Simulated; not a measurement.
# TiB2Mo(001) (Amm2 bulk, slab 11 Å thick): simulated STM

The task: relax TiB2Mo(001) (Amm2 bulk, slab 11 Å thick) and compute the vacuum tail of its states by energy, as an STM tip samples it.

Program: an electronic-structure code. Level of theory: DFT PBEsol, scalar-relativistic, plane waves, PAW. These are calculated values, not measurements.

**1. The starting structure**

Symmetry: Pmm2, No. 25, orthorhombic system. The conventional cell has a = 3.076 Å, b = 3.171 Å, c = 28.898 Å, α = 90.00°, β = 90.00°, γ = 90.00°. Mo (site symmetry mm2) is surrounded by 6 B at 2.32 to 2.34 Å. B (site symmetry mm2) has 2 B at 1.84 Å and 4 Mo at 2.32 Å and 2 Ti at 2.36 Å as nearest neighbours. Around B (site symmetry mm2) lie 2 B at 1.84 Å and 4 Ti at 2.33 Å and 3 Mo at 2.34 to 2.49 Å. Ti (site symmetry mm2) is surrounded by 7 B at 2.33 to 2.47 Å. Mo (site symmetry mm2) has 7 B at 2.32 to 2.49 Å as nearest neighbours. Around B (site symmetry mm2) lie 2 B at 1.84 Å and 4 Mo at 2.32 Å and 3 Ti at 2.36 to 2.47 Å. Only part of the 12 independent sites is listed.

Coordinates:

```cif
data_structure
_symmetry_space_group_name_H-M 'Pmm2'
_symmetry_Int_Tables_number 25
_cell_length_a 3.0764
_cell_length_b 3.1710
_cell_length_c 28.8976
_cell_angle_alpha 90.000
_cell_angle_beta 90.000
_cell_angle_gamma 90.000
_cell_volume 281.90
loop_
_atom_site_label
_atom_site_type_symbol
_atom_site_symmetry_multiplicity
_atom_site_Wyckoff_symbol
_atom_site_fract_x
_atom_site_fract_y
_atom_site_fract_z
_atom_site_occupancy
Mo1 Mo 1 d 0.50000 0.50000 0.31144 1
B1 B 1 a 0.00000 0.00000 0.33650 1
B2 B 1 c 0.50000 0.00000 0.37114 1
Ti1 Ti 1 b 0.00000 0.50000 0.39696 1
Mo2 Mo 1 c 0.50000 0.00000 0.45724 1
B3 B 1 b 0.00000 0.50000 0.48229 1
B4 B 1 d 0.50000 0.50000 0.51694 1
Ti2 Ti 1 a 0.00000 0.00000 0.54276 1
Mo3 Mo 1 d 0.50000 0.50000 0.60304 1
B5 B 1 a 0.00000 0.00000 0.62809 1
B6 B 1 c 0.50000 0.00000 0.66273 1
Ti3 Ti 1 b 0.00000 0.50000 0.68856 1
```

Slab cut from the bulk at the bulk's listed lattice constants, lower half held.

**2. Relaxing the atoms**

The input, input.yaml:

```yaml
crystal:
  lattice:
    - [3.07636519, 0.0, 0.0]
    - [0.0, 3.17103308, 0.0]
    - [0.0, 0.0, 28.8975784865]
  atoms:
    - { symbol: Mo, position: [0.5, 0.5, 0.3114447809] }
    - { symbol: B, position: [0.0, 0.0, 0.3364975708] }
    - { symbol: B, position: [0.5, 0.0, 0.3711413706] }
    - { symbol: Ti, position: [0.0, 0.5, 0.3969630005] }
    - { symbol: Mo, position: [0.5, 0.0, 0.4572408902] }
    - { symbol: B, position: [0.0, 0.5, 0.4822936801] }
    - { symbol: B, position: [0.5, 0.5, 0.5169374799] }
    - { symbol: Ti, position: [0.0, 0.0, 0.5427591098] }
    - { symbol: Mo, position: [0.5, 0.5, 0.6030369995] }
    - { symbol: B, position: [0.0, 0.0, 0.6280897794] }
    - { symbol: B, position: [0.5, 0.0, 0.6627335892] }
    - { symbol: Ti, position: [0.0, 0.5, 0.6885552191] }
basis:
  ecutwfc: 420.0
  fft_grid_basis: typed
kpoints:
  mp_grid: { grid: [8, 8, 1] }
hamiltonian:
  xc: pbesol
  pseudopotentials: { kind: paw }
scf:
  occupations: { method: gaussian, width: 0.1 }
output:
  forces: true
  eigenvalues: true
efield:
  axis: 3
  dipole_correction: true
  ramp_width: 0.04
relax:
  adjacent_minimum: "off"
  f_tol: 0.04
  max_steps: 40
  constraints: [{ sites: [0, 1, 2, 3, 4, 5] }]
```

Launch:

```console
$ dft run input.yaml --threads 1 --pin off --max-ram 2211MiB --backend cpu --events-out ev --progress --plain --runs-dir out
```

Log:

```text
Warning: RAYON_NUM_THREADS=1 ignored (pool sized by the plan → 1); use --threads N
Engine: dft, aarch64-unknown-linux-gnu
Pseudopotentials: kind: paw
Pseudopotential: Mo, paw, valence charge 14, recommended cutoff 420 eV (normal), Mo.paw
Pseudopotential: B, paw, valence charge 3, recommended cutoff 420 eV (normal), B.paw
Pseudopotential: Ti, paw, valence charge 12, recommended cutoff 420 eV (normal), Ti.paw
Functional definition: PBEsol
  exchange = pbesol_x
  correlation = pbesol_c
Crystal: 12 atoms, lattice volume = 281.903 Å³
Basis set: ecut = 420 eV, 5549 PW (Γ), exchange–correlation on 48×48×400 points (8 copies of the dense FFT grid, shifted against one another)
Bands: 60, of which v1, the nominal top of the filled ones, is band 48 counted from 1 (47 counted from 0)
Symmetry: 4 space group operations
Space group: Pmm2 (ITA 25), of the structure as read, at distance tolerance 6.6e-5 Å
k-points: 25 of 64
Non-local potential: Mo, projectors of the file, l = 0: 3, l = 1: 2, l = 2: 2, l = 3: 1
Non-local potential: B, projectors of the file, l = 0: 2, l = 1: 2, l = 2: 1
Non-local potential: Ti, projectors of the file, l = 0: 3, l = 1: 2, l = 2: 3, l = 3: 1
PAW form: soft (Blöchl's): semilocal exchange-correlation on the pseudo side does not see the compensation charge
PAW frozen core: Mo, regenerated for the run's functional, and the local potential with it (the file was generated under x = pbe(κ = 0.804, μ = 0.2195149727645171), c = pbe(β = 0.06672455060314922))
PAW frozen core: B, regenerated for the run's functional, and the local potential with it (the file was generated under x = pbe(κ = 0.804, μ = 0.2195149727645171), c = pbe(β = 0.06672455060314922))
PAW frozen core: Ti, regenerated for the run's functional, and the local potential with it (the file was generated under x = pbe(κ = 0.804, μ = 0.2195149727645171), c = pbe(β = 0.06672455060314922))
PAW one-centre angular grid: Mo, 590 points (default); XC on 64 Gauss nodes
PAW one-centre angular grid: B, 110 points (default); XC on 64 Gauss nodes
PAW one-centre angular grid: Ti, 590 points (default); XC on 64 Gauss nodes
Initial density: superposition of atomic densities (neutral atoms: chi_scale 0, normalization atom), corrected by the library's trained network
Initial wavefunctions: pseudopotential atomic-orbital guess
Functional: x = pbesol(κ = 0.804, μ = 0.12345679012345678), c = pbesol(β = 0.046)
SCF iter   1: F=—  HF=-23037.384360 eV  |F-HF|=—  |Δ(HF+E_count)|=         —  Δρ=2.90e-2  dr2=9.51e1  ethr=1.77e-3  p=-0.035 e·Å  D=-2.22e-2 V/Å  ΔV_dip=0.64 eV  dr2_dipole=6.58e1  V_vac-E_F(+/−)=4.19/3.55 eV  ⟨swp⟩=8.7  Hψ=7480  notcnv=0
efield: sawtooth ramp at fractional position 0.9800 (placed from the atoms, in the widest stretch of the axis that holds none; the zero of the levels goes with the place), width 0.0400; the density the first Hamiltonian is built on has a dipole p = -0.035 e·Å; the dipole correction subtracts the counter field D = -2.22e-2 V/Å, which shifts the + side's vacuum level by +0.64 eV against the − side's; the planar-averaged density in the ramp window peaks in size at 2.3e-5 e/Å³
preconditioner: auto → LDOS  [metal: Δε(μ)=0.021 eV  Ē_g=5.754 eV  σ=0.100 eV  W_gap=0.12  n_scr=60 (ndim 8)  ℏωp=15.3 eV  f_vac=0.499  D(μ)=3.62/eV (n_scr^D=14)  β→1.0]
SCF iter   2: F=—  HF=-23039.140876 eV  |F-HF|=—  |Δ(HF+E_count)|=    1.76e0  Δρ=7.09e-2  dr2=3.66e2  ethr=1.77e-3  p=0.204 e·Å  D=1.31e-1 V/Å  ΔV_dip=-3.78 eV  dr2_dipole=2.62e2  V_vac-E_F(+/−)=1.02/4.80 eV  ⟨swp⟩=5.8  Hψ=3444  notcnv=0  defer=117  recentre
SCF iter   3: F=—  HF=-23036.306660 eV  |F-HF|=—  |Δ(HF+E_count)|=    2.83e0  Δρ=1.32e-2  dr2=1.63e1  ethr=1.77e-3  p=0.034 e·Å  D=2.15e-2 V/Å  ΔV_dip=-0.62 eV  dr2_dipole=1.07e1  V_vac-E_F(+/−)=3.40/4.02 eV  ⟨swp⟩=3.8  Hψ=3355  notcnv=0  defer=88
SCF iter   4: F=—  HF=-23036.209582 eV  |F-HF|=—  |Δ(HF+E_count)|=   9.71e-2  Δρ=5.62e-3  dr2=2.85e0  ethr=1.77e-3  p=0.059 e·Å  D=3.77e-2 V/Å  ΔV_dip=-1.09 eV  dr2_dipole=2.27e0  V_vac-E_F(+/−)=3.19/4.28 eV  ⟨swp⟩=2.3  Hψ=1780  notcnv=0  defer=92
SCF iter   5: F=—  HF=-23036.185264 eV  |F-HF|=—  |Δ(HF+E_count)|=   2.43e-2  Δρ=1.26e-3  dr2=1.45e-1  ethr=1.77e-3  p=0.041 e·Å  D=2.64e-2 V/Å  ΔV_dip=-0.76 eV  dr2_dipole=1.36e-1  V_vac-E_F(+/−)=3.40/4.16 eV  ⟨swp⟩=1.4  Hψ=1487  notcnv=0  defer=94
SCF iter   6: F=—  HF=-23036.184313 eV  |F-HF|=—  |Δ(HF+E_count)|=   9.50e-4  Δρ=4.48e-4  dr2=2.30e-3  ethr=1.51e-4  p=0.026 e·Å  D=1.70e-2 V/Å  ΔV_dip=-0.49 eV  dr2_dipole=5.59e-4  V_vac-E_F(+/−)=3.59/4.09 eV  ⟨swp⟩=1.5  Hψ=1427  notcnv=0  defer=110
SCF iter   7: F=—  HF=-23036.184229 eV  |F-HF|=—  |Δ(HF+E_count)|=   8.42e-5  Δρ=5.00e-4  dr2=1.61e-2  ethr=2.39e-6  p=0.019 e·Å  D=1.21e-2 V/Å  ΔV_dip=-0.35 eV  dr2_dipole=1.01e-2  V_vac-E_F(+/−)=3.70/4.05 eV  ⟨swp⟩=3.1  Hψ=2316  notcnv=0  defer=107
SCF iter   8: F=—  HF=-23036.184176 eV  |F-HF|=—  |Δ(HF+E_count)|=   5.32e-5  Δρ=1.43e-4  dr2=1.45e-3  ethr=2.39e-6  p=0.017 e·Å  D=1.08e-2 V/Å  ΔV_dip=-0.31 eV  dr2_dipole=8.84e-4  V_vac-E_F(+/−)=3.74/4.05 eV  ⟨swp⟩=2.0  Hψ=1735  notcnv=0  defer=107
SCF iter   9: F=—  HF=-23036.184201 eV  |F-HF|=—  |Δ(HF+E_count)|=   2.53e-5  Δρ=1.15e-4  dr2=1.06e-3  ethr=1.51e-6  p=0.016 e·Å  D=1.03e-2 V/Å  ΔV_dip=-0.30 eV  dr2_dipole=7.88e-4  V_vac-E_F(+/−)=3.75/4.05 eV  ⟨swp⟩=1.2  Hψ=1386  notcnv=0  defer=107
SCF iter  10: F=—  HF=-23036.184201 eV  |F-HF|=—  |Δ(HF+E_count)|=   5.08e-7  Δρ=5.54e-5  dr2=2.72e-4  ethr=1.10e-6  p=0.016 e·Å  D=9.97e-3 V/Å  ΔV_dip=-0.29 eV  dr2_dipole=1.98e-4  V_vac-E_F(+/−)=3.76/4.05 eV  ⟨swp⟩=1.0  Hψ=1397  notcnv=0  defer=107
SCF iter  11: F=-23036.184178 eV  HF=-23036.184199 eV  |F-HF|=2.10e-5  |Δ(HF+E_count)|=   1.26e-6  Δρ=1.33e-5  dr2=1.26e-5  ethr=4.17e-8  p=0.015 e·Å  D=9.76e-3 V/Å  ΔV_dip=-0.28 eV  dr2_dipole=8.82e-6  V_vac-E_F(+/−)=3.76/4.05 eV  ⟨swp⟩=15.9  Hψ=7540  notcnv=0
SCF 1 converged in 11 iterations: F = -23036.184178 eV  dr2 = 1.26e-5
relax step   1: F+E_penalty+E_count = -23036.18417834 eV  Δ(F+E_penalty+E_count) = +0.000e0 eV  max|allowed force component| = 6.505e-1 eV/Å  Δτ_max = 0.0000 Å  (11 SCF iters, dr2 threshold 4.00e-5 eV, accepted)
[... 13 lines left out ...]
relax step   2: F+E_penalty+E_count = -23036.21810025 eV  Δ(F+E_penalty+E_count) = -3.392e-2 eV  max|allowed force component| = 2.322e-1 eV/Å  Δτ_max = 0.1236 Å  (7 SCF iters, dr2 threshold 2.64e-5 eV, accepted)
[... 9 lines left out ...]
relax step   3: F+E_penalty+E_count = -23036.22296289 eV  Δ(F+E_penalty+E_count) = -4.863e-3 eV  max|allowed force component| = 1.115e-1 eV/Å  Δτ_max = 0.0283 Å  (6 SCF iters, dr2 threshold 3.37e-6 eV, accepted)
[... 10 lines left out ...]
relax step   4: F+E_penalty+E_count = -23036.22380885 eV  Δ(F+E_penalty+E_count) = -8.460e-4 eV  max|allowed force component| = 3.754e-2 eV/Å  Δτ_max = 0.0118 Å  (7 SCF iters, accepted)
SCF converged after 7 iterations
Free energy (F): -23036.223809 eV
Harris-Foulkes:  -23036.223809 eV  (|F-HF|=8.90e-9)
Internal energy: -23036.180236 eV  (E = F + TS)
E sigma→0 (E₀):  -23036.202023 eV
Entropy (-TS):   -0.043572 eV (-3.631 meV/atom)
Fermi energy:    5.472418 eV
Dipole field:    D = 0.012061 V/Å  (p = 0.018790 e·Å, saw-weighted, corrected)
Work function:   Φ+ = 3.7089 eV   Φ− = 4.0574 eV
Levels:          The Fermi level and band energies are counted from a zero that moves with the ramp; work functions are not
--- Per-component energies (eV) ---
  E_band       = -1597.881794
  E_kinetic    = 2437.654238
  E_local      = -137112.191596  (includes V_loc(G=0)·N_el)
  E_nonlocal   = 525.659590
  E_hartree    = 67398.786811
  E_xc         = -1034.123414
  E_vxc        = -1285.062398  (∫ρ·V_xc dr)
  E_paw        = -12950.870477  (= ΣΔE_a)
  E_vpaw       = -961.706660  (= ΣTr[D̂ρ^β])
  E_aug_tail   = 0.000475  (compensation charges beyond the density's cutoff)
  E_efield     = 0.000113  (sawtooth field / dipole correction)
  E_vefield    = 0.119975  (∫n·V_field dr)
  E_ewald      = 57697.769706
  E_core_change = 1.134317  (= ΣΔE_core)
  E_smearing   = -0.043572  (= −TS)
  E_closure    = 0.000000  (closes the sum)
  Σ components = -23036.223809   (vs F -23036.223809, Δ=0.00e0)
--- Forces (eV/Å), atoms counted from 1 ---
  atom   1  Mo     0.00000000     0.00000000     1.31230272
  atom   2  B      0.00000000     0.00000000     0.02303423
  atom   3  B      0.00000000     0.00000000    -0.72628506
  atom   4  Ti     0.00000000     0.00000000    -0.62315728
  atom   5  Mo     0.00000000     0.00000000     0.17806345
  atom   6  B      0.00000000     0.00000000    -0.16880983
  atom   7  B      0.00000000     0.00000000    -0.00841099
  atom   8  Ti     0.00000000     0.00000000    -0.03421304
  atom   9  Mo     0.00000000     0.00000000     0.03754221
  atom  10  B      0.00000000     0.00000000    -0.00280312
  atom  11  B      0.00000000     0.00000000     0.01899201
  atom  12  Ti     0.00000000     0.00000000    -0.00635786
  max |Σ_I F_I| component: 1.03e-4 eV/Å
--- Band table (eV; the first three rows and the last of 25) ---
  k-point 0: bands = ["-55.4275", "-55.3346", "-55.3295", "-51.4469", "-50.7952", "-50.7520", "-29.6297", "-29.5847", "-29.5230", "-29.5021", "-29.4510", "-29.4083", "-29.3345", "-29.2898", "-29.2255", "-27.9859", "-27.7072", "-27.6314", "-27.2353", "-27.1642", "-27.1282", "-27.0555", "-27.0538", "-27.0440", "-6.3764", "-6.0175", "-5.6339", "-1.8065", "-1.4358", "-1.1445", "1.5767", "1.7005", "2.0491", "2.1021", "2.2753", "2.3183", "2.3460", "2.4010", "2.5879", "2.6716", "2.8910", "3.0049", "3.9183", "4.1855", "4.5053", "5.2276", "5.4897", "5.8814", "5.8863", "6.0663", "6.1209", "6.3935", "6.4698", "6.6510", "7.2623", "7.3751", "7.5240", "7.5348", "7.5956", "7.6047"]
[... 3 lines left out ...]
--- Relaxed structure (4 steps of the walk, 4 accepted, 0 SCFs on fresh bases) ---
  F+E_penalty+E_count = -23036.22380885 eV   max|allowed force component| = 3.754e-2 eV/Å
  atoms:
    - { symbol: Mo, position: [0.5, 0.49999999999999994, 0.3114447809] }
    - { symbol: B, position: [0.0, 0.0, 0.3364975707999999] }
    - { symbol: B, position: [0.5, 0.0, 0.37114137059999996] }
    - { symbol: Ti, position: [0.0, 0.49999999999999994, 0.3969630005] }
    - { symbol: Mo, position: [0.5, 0.0, 0.45724089019999997] }
    - { symbol: B, position: [0.0, 0.49999999999999994, 0.4822936801] }
    - { symbol: B, position: [0.5, 0.49999999999999994, 0.5164966547376686] }
    - { symbol: Ti, position: [0.0, 0.0, 0.5413457095890695] }
    - { symbol: Mo, position: [0.5, 0.49999999999999994, 0.6021911590869993] }
    - { symbol: B, position: [0.0, 0.0, 0.6270548313510017] }
    - { symbol: B, position: [0.5, 0.0, 0.6601132209568262] }
    - { symbol: Ti, position: [0.0, 0.49999999999999994, 0.685303902050037] }
```

It took 3.5 min on 1 thread of Arm Neoverse V2, shared host; peak memory 0.66 GiB.

Step by step:

```csv
step,energy from step 1 (eV/cell),largest force component (eV/Å)
1,0.0000,0.6505
2,-0.0339,0.2322
3,-0.0388,0.1115
4,-0.0396,0.0375
```

Step 1 is the start.

The cell repeats along c, and a dipole correction in the vacuum removes the field between the copies.

Atoms 1, 2, 3, 4, 5, 6 (counted from 1; the input counts from 0) are held at their places.

Read from this run: work function 3.71 eV (top face), 4.06 eV (bottom face); dipole along +c 0.019 e·Å per cell.

(Part 1 of 2 ends here.)
